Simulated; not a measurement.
**SnS: response to strain**

Aim: deform SnS (equal xy, yz and zx engineering shear strains of +1 %) and compute stress, forces and field gradients with LAPW, PAW and all-electron datasets made for the crystal.

Method: DFT PBE, scalar-relativistic.

## 1. Starting point

Symmetry: Fm-3m, No. 225, cubic system. Conventional cell: a = 5.800 Å, b = 5.800 Å, c = 5.800 Å, α = 90.00°, β = 90.00°, γ = 90.00°. Sn (site symmetry m-3m) has 6 S at 2.90 Å as nearest neighbours. S (site symmetry m-3m) is surrounded by 6 Sn at 2.90 Å.

As a file:

```cif
data_structure
_symmetry_space_group_name_H-M 'Fm-3m'
_symmetry_Int_Tables_number 225
_cell_length_a 5.8000
_cell_length_b 5.8000
_cell_length_c 5.8000
_cell_angle_alpha 90.000
_cell_angle_beta 90.000
_cell_angle_gamma 90.000
_cell_volume 195.11
loop_
_atom_site_label
_atom_site_type_symbol
_atom_site_symmetry_multiplicity
_atom_site_Wyckoff_symbol
_atom_site_fract_x
_atom_site_fract_y
_atom_site_fract_z
_atom_site_occupancy
Sn1 Sn 4 b 0.50000 0.00000 0.00000 1
S1 S 4 a 0.00000 0.00000 0.00000 1
```

The file gives the conventional cell by its symmetry; the runs use the cell typed in the input.

Atoms are numbered in the order of the input: Sn1, S2.

## 2. After the deformation

Space group Fm-3m before, R-3m after.

## 3. LAPW, all electrons

File input.yaml:

```yaml
crystal:
  lattice:
    - [0.029, 2.9145, 2.9145]
    - [2.9145, 0.029, 2.9145]
    - [2.9145, 2.9145, 0.029]
  atoms:
    - { symbol: Sn, position: [0.5, 0.5, 0.5] }
    - { symbol: S, position: [0.0, 0.0, 0.0] }
kpoints:
  mp_grid: { grid: [9, 9, 9] }
  band_path:
    path:
      - [0.0, 0.0, 0.0]
      - [0.5, 0.5, 0.5]
      - [0.247543133, 0.5, 0.752456867]
      - [-0.247543133, 0.247543133, 0.5]
      - [0.0, 0.0, 0.5]
      - [0.0, 0.0, 0.0]
      - [-0.3737715665, 0.0, 0.3737715665]
      - [0.0, 0.3737715665, 0.6262284335]
      - [0.0, 0.5, 0.5]
    npoints: 5
scf:
  occupations: { method: fermi_dirac, width: 0.03 }
hamiltonian:
  xc: pbe
  pseudopotentials: { kind: all_electron, lapw: { basis_error: 0.0005 } }
output:
  forces: true
  stress: true
  eigenvalues: true
```

The run is started by

```
$ dft run input.yaml --threads 1 --pin off --max-ram 3072MiB --backend cpu --events-out ev --progress --plain --runs-dir out
```

Standard output, shortened:

```text
LAPW: plane waves up to 7.173 Å⁻¹, error target 5.0e-4 eV per atom; small_component_spin mean_spin; S in spheres of 1.294 Å, 14 of its electrons in bands, Dirac shells []; Sn in spheres of 1.606 Å, 22 of its electrons in bands, Dirac shells []
[...]
Pseudopotentials: kind: all_electron
Pseudopotential: Sn, LAPW, valence charge 22, Koelling and Harmon's equation, gaussian nucleus
Pseudopotential: S, LAPW, valence charge 14, Koelling and Harmon's equation, gaussian nucleus
Functional definition: PBE
[...]
Crystal: 2 atoms, lattice volume = 48.774 Å³
Basis set: ecut = 196.0368433058713 eV, 313 PW (Γ), exchange–correlation at level 2
Bands: 22, of which v1, the nominal top of the filled ones, is band 18 counted from 1 (17 counted from 0)
Symmetry: 12 space group operations
Space group: R-3m (ITA 166), of the structure as read, at distance tolerance 3.7e-5 Å
k-points: 85 of 729
[...]
SCF iter   1: F=—  HF=-178953.263105 eV  |F-HF|=—  |Δ(HF+E_count)|=         —  Δρ=3.06e-2  dr2=9.89e-1  ethr=2.75e-3  ⟨swp⟩=2.0  Hψ=12272  notcnv=0
[...]
the basis was enlarged: its passes take 54.1 KiB over the memory plan, 1 of 1 planned eigensolver slots
[...]
SCF iter   7: F=-178952.928368 eV  HF=-178952.928368 eV  |F-HF|=2.78e-8  |Δ(HF+E_count)|=   1.41e-7  Δρ=4.79e-6  dr2=1.05e-8  ethr=3.29e-9  ⟨swp⟩=2.2  Hψ=5633  notcnv=0
[...]
NSCF: frozen V_eff on 41 k-points
SCF converged after 7 iterations
Free energy (F): -178952.928368 eV
[...]
E sigma→0 (E₀):  -178952.928368 eV
Entropy (-TS):   -0.000001 eV (-0.000 meV/atom)
Fermi energy:    10.910599 eV
[...]
--- Forces (eV/Å), atoms counted from 1 ---
  atom   1  Sn     0.00000000     0.00000000    -0.00000000
  atom   2  S     -0.00000000    -0.00000000     0.00000000
[...]
--- Stress (GPa, compression-positive) ---
        1.419904      -0.201213      -0.201213
       -0.201213       1.419904      -0.201213
       -0.201213      -0.201213       1.419904
  P = ⅓ Tr σ = 1.4199 GPa (14.199 kbar)
--- Band table (eV; the first three rows and the last of 85) ---
  k-point 0: bands = ["-195.1558", "-139.9371", "-139.9346", "-139.9346", "-118.9806", "-74.7689", "-74.7689", "-74.7675", "-11.0022", "-11.0022", "-11.0014", "-10.9926", "-10.9926", "-3.3608", "5.8329", "7.9778", "8.0968", "8.0968", "15.4753", "15.4753", "15.4888", "16.4541"]
[...]
```

It took 17 s on 1 thread of Intel Xeon Platinum 8488C (Sapphire Rapids), shared host; peak memory 0.42 GiB.

In short: pressure 1.42 GPa; gap 0.26 eV, indirect from T to H0–L.

## 4. Frozen-core PAW

File input.yaml:

```yaml
crystal:
  lattice:
    - [0.029, 2.9145, 2.9145]
    - [2.9145, 0.029, 2.9145]
    - [2.9145, 2.9145, 0.029]
  atoms:
    - { symbol: Sn, position: [0.5, 0.5, 0.5] }
    - { symbol: S, position: [0.0, 0.0, 0.0] }
kpoints:
  mp_grid: { grid: [9, 9, 9] }
scf:
  occupations: { method: fermi_dirac, width: 0.03 }
hamiltonian:
  xc: pbe
  pseudopotentials: { kind: paw }
output:
  forces: true
  stress: true
  eigenvalues: true
  efg: { contact_densities: true }
```

The run is started by

```
$ dft run input.yaml --threads 1 --pin off --max-ram 3072MiB --backend cpu --events-out ev --progress --plain --runs-dir out
```

Standard output, shortened:

```text
Sn: output.efg is read without spin–orbit coupling, which moves field gradients at and beside such atoms by some per cent and up to a factor of two; PAW files take it under magnetization.noncollinear and magnetization.spin_orbit
[...]
Pseudopotentials: kind: paw
Pseudopotential: Sn, paw, valence charge 14, recommended cutoff 420 eV (normal)
Pseudopotential: S, paw, valence charge 6, recommended cutoff 420 eV (normal)
[... 1 set-up line as earlier in the session ...]
[...]
Crystal: 2 atoms, lattice volume = 48.774 Å³
Basis set: ecut = 420 eV, 941 PW (Γ), exchange–correlation on 60×60×60 points (8 copies of the dense FFT grid, shifted against one another)
Bands: 14, of which v1, the nominal top of the filled ones, is band 10 counted from 1 (9 counted from 0)
[... 2 set-up lines as earlier in the session ...]
k-points: 85 of 729
[...]
--- Forces (eV/Å), atoms counted from 1 ---
  atom   1  Sn    -0.00000000    -0.00000000     0.00000000
  atom   2  S     -0.00000000     0.00000000     0.00000000
[...]
--- Stress (GPa, compression-positive) ---
        1.418376      -0.201409      -0.201409
       -0.201409       1.418376      -0.201409
       -0.201409      -0.201409       1.418376
  P = ⅓ Tr σ = 1.4184 GPa (14.184 kbar)
--- PAW observables at the nuclei: V_zz in 10²¹ V/m², potentials from the cell's mean, atoms counted from 1 ---
  atom   1  Sn V_zz =    -0.067145   η = 0.0000   by run symmetry: allowed
            electrostatic potential = -8171.302992 V   contact ρ = 1236494.357190 e/Å³
  atom   2  S  V_zz =    +0.275135   η = 0.0000   by run symmetry: allowed
            electrostatic potential = -1635.200434 V   contact ρ = 19771.800769 e/Å³
--- Band table (eV; the first three rows and the last of 85) ---
  k-point 0: bands = ["-12.9786", "-12.9786", "-12.9777", "-12.9689", "-12.9689", "-5.3414", "3.8521", "5.9975", "6.1166", "6.1166", "13.4947", "13.4947", "13.5083", "14.4739"]
[...]
```

Run time: 4 s. Hardware: 1 thread of Intel Xeon Platinum 8488C (Sapphire Rapids), shared host; peak memory 0.44 GiB.

Read from it: pressure 1.42 GPa; gap on the k mesh 0.61 eV (an odd mesh misses the zone boundary); Vzz Sn1 -0.07 (η = 0.00), S2 0.28 (η = 0.00) (10²¹ V/m²).

## 5. All-electron PAW on datasets made for the crystal

input.yaml: that of step 4 with these lines changed.

```diff
@@ -14,3 +14,3 @@
   xc: pbe
-  pseudopotentials: { kind: paw }
+  pseudopotentials: { kind: all_electron, datasets: crystal }
 output:
```

The run is started by

```
$ dft run input.yaml --threads 1 --pin off --max-ram 3072MiB --backend cpu --events-out ev --progress --plain --runs-dir out
```

Standard output, shortened:

```text
[...]
Sn: output.efg is read without spin–orbit coupling, which moves field gradients at and beside such atoms by some per cent and up to a factor of two; PAW files take it under magnetization.noncollinear and magnetization.spin_orbit
[...]
[... 1 set-up line as earlier in the session ...]
Pseudopotential: Sn, paw, valence charge 14, recommended cutoff 260 eV (normal), Koelling and Harmon's equation, gaussian nucleus
Pseudopotential: S, paw, valence charge 6, recommended cutoff 260 eV (normal), Koelling and Harmon's equation, gaussian nucleus
[... 1 set-up line as earlier in the session ...]
[...]
Crystal: 2 atoms, lattice volume = 48.774 Å³
Basis set: ecut = 260 eV, 465 PW (Γ), exchange–correlation on 48×48×48 points (8 copies of the dense FFT grid, shifted against one another)
Bands: 14, of which v1, the nominal top of the filled ones, is band 10 counted from 1 (9 counted from 0)
[... 1 set-up line as earlier in the session ...]
[...]
--- Forces (eV/Å), atoms counted from 1 ---
  atom   1  Sn     0.00000000    -0.00000000     0.00000000
  atom   2  S     -0.00000000     0.00000000    -0.00000000
[...]
--- Stress (GPa, compression-positive) ---
        1.420144      -0.201235      -0.201235
       -0.201235       1.420144      -0.201235
       -0.201235      -0.201235       1.420144
  P = ⅓ Tr σ = 1.4201 GPa (14.201 kbar)
--- PAW observables at the nuclei: V_zz in 10²¹ V/m², potentials from the cell's mean, atoms counted from 1 ---
  atom   1  Sn V_zz =    -0.076588   η = 0.0000   by run symmetry: allowed
            electrostatic potential = -8171.247029 V   contact ρ = 1236406.416008 e/Å³
  atom   2  S  V_zz =    +0.274943   η = 0.0000   by run symmetry: allowed
            electrostatic potential = -1635.116732 V   contact ρ = 19789.903402 e/Å³
--- Band table (eV; the first three rows and the last of 85) ---
  k-point 0: bands = ["-11.0021", "-11.0021", "-11.0013", "-10.9926", "-10.9926", "-3.3607", "5.8330", "7.9778", "8.0968", "8.0968", "15.4754", "15.4754"]
[...]
```

Wall time 8.7 s (1 thread of Intel Xeon Platinum 8488C (Sapphire Rapids), shared host); peak memory 0.49 GiB.

Result: pressure 1.42 GPa; gap on the k mesh 0.61 eV (an odd mesh misses the zone boundary); Vzz Sn1 -0.08 (η = 0.00), S2 0.27 (η = 0.00) (10²¹ V/m²).

## 6. Stress and forces compared

Stress (GPa, compression positive):

| method | xx | yy | zz | yz | xz | xy |
| --- | --- | --- | --- | --- | --- | --- |
| LAPW | 1.42 | 1.42 | 1.42 | -0.20 | -0.20 | -0.20 |
| PAW | 1.42 | 1.42 | 1.42 | -0.20 | -0.20 | -0.20 |
| crystal datasets | 1.42 | 1.42 | 1.42 | -0.20 | -0.20 | -0.20 |

```
          method  pressure (GPa)  gap on the k mesh (eV)  Vzz Sn1 (10²¹ V/m²)  Vzz S2 (10²¹ V/m²)  SCF cycles, all passes
            LAPW            1.42                    0.61                    –                   –                       7
             PAW            1.42                    0.61                -0.07                0.28                       6
crystal datasets            1.42                    0.61                -0.08                0.27                       7
```

## 7. Outcome

| quantity | value |
| --- | --- |
| pressure | LAPW 1.42, PAW 1.42, crystal datasets 1.42 GPa |
| largest shear or deviatoric stress (LAPW) | 0.20 GPa |

What this shows: The largest part of the stress beyond the pressure is 0.20 GPa in size; the atoms are carried along and not relaxed. No run of the undeformed cell stands beside it, so the pressure holds what the given cell had before the change. PAW: stress within 0.01 GPa of LAPW. Crystal datasets: stress within 0.01 GPa of LAPW.
